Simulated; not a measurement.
## CrAuS2 under changes of volume

One of the cells (19.299 Å³/atom); the others are scaled copies at fixed shape and fractional positions:

```xyz
4
Lattice="1.7706 1.0223 7.1080 -1.7706 1.0223 7.1080 0.0000 -2.0445 7.1080" Properties=species:S:1:pos:R:3 pbc="T T T"
Au    0.0000    0.0000    0.0000
Cr    0.0000    0.0000   10.6620
S     0.0000    0.0000    2.2962
S     0.0000    0.0000   19.0279
```

The cell comes from a database or a generator and needn't be the stable form of this composition.

| Property | Result |
| --- | --- |
| Program | unnamed code |
| Functional | PBEsol |
| Potentials or basis | built-in PAW |
| Cutoff | 420 eV (not typed: the program's choice for these potentials) |
| k mesh | 9 × 9 × 9 |
| Occupations | fermi-dirac, width 0.05 eV |
| Spin | collinear spin, ferromagnetic start |
| Starting moments | [0.0, 3.0, 0.0, 0.0] μB |

| volume (Å³/atom) | energy over the lowest point (meV/atom) | pressure (GPa) | gap on the mesh (eV) | largest force (eV/Å) |
| --- | --- | --- | --- | --- |
| 18.141 | 3.15 | 2.5 | 0.35 | 0.315 |
| 18.527 | 0.00 | 0.1 | 0.42 | 0.288 |
| 18.913 | 2.21 | -1.9 | 0.48 | 0.266 |
| 19.299 | ? | ? | ? | ? |
| 19.685 | 20.37 | -5.5 | 0.58 | 0.233 |
| 20.071 | 35.31 | -6.9 | 0.63 | 0.222 |
| 20.457 | 53.56 | -8.2 | 0.63 | 0.213 |

Question: What does the run at 19.299 Å³/atom give?

Answer: Energy over the lowest point 9.18 meV/atom; pressure -3.8 GPa; gap on the mesh 0.53 eV; largest force 0.248 eV/Å.

Worked out: A Birch-Murnaghan fit of order 3 (a polynomial in V^(-2/3)) to the other rows has its minimum at 18.55 Å³/atom with B0 = V·E''(V) = 106 GPa and B' = 4.8 at fixed shape and positions, which overstates the stiffness. It gives 9.18 meV/atom at 19.299 Å³/atom, against the run's 9.18, and -dE/dV = -3.8 GPa, against -3.8. A parabola through the other rows of the gap, of slope 2.39 eV per unit of ln V there, gives 0.54 eV, against the run's 0.53.

Energies are extrapolated to zero smearing.

Caveats: odd divisions of the mesh miss points on the zone boundary, where band edges often lie, so the gap on the mesh can be too wide; spin-orbit coupling is left out, which moves the levels of the heavy elements; a cell with one magnetic atom can't hold antiferromagnetic order, which such compounds often take; the PAW data sets come from PBE, with cores solved anew for the run's functional, which leaves a small shift of forces and pressure.

A mesh can miss the band edges.

Time and hardware: 7 timed runs behind this (PBEsol single point; inputs of 4 atoms) needed 13 to 17 s of wall time each (median 14 s), on 2 threads of Intel Xeon Platinum 8375C (Ice Lake). Launch command: `dft run input.yaml --threads 2 --pin off --max-ram 5632MiB --backend cpu --events-out ev --progress --plain --runs-dir out`. The hosts were shared with other jobs. The program was a development build.
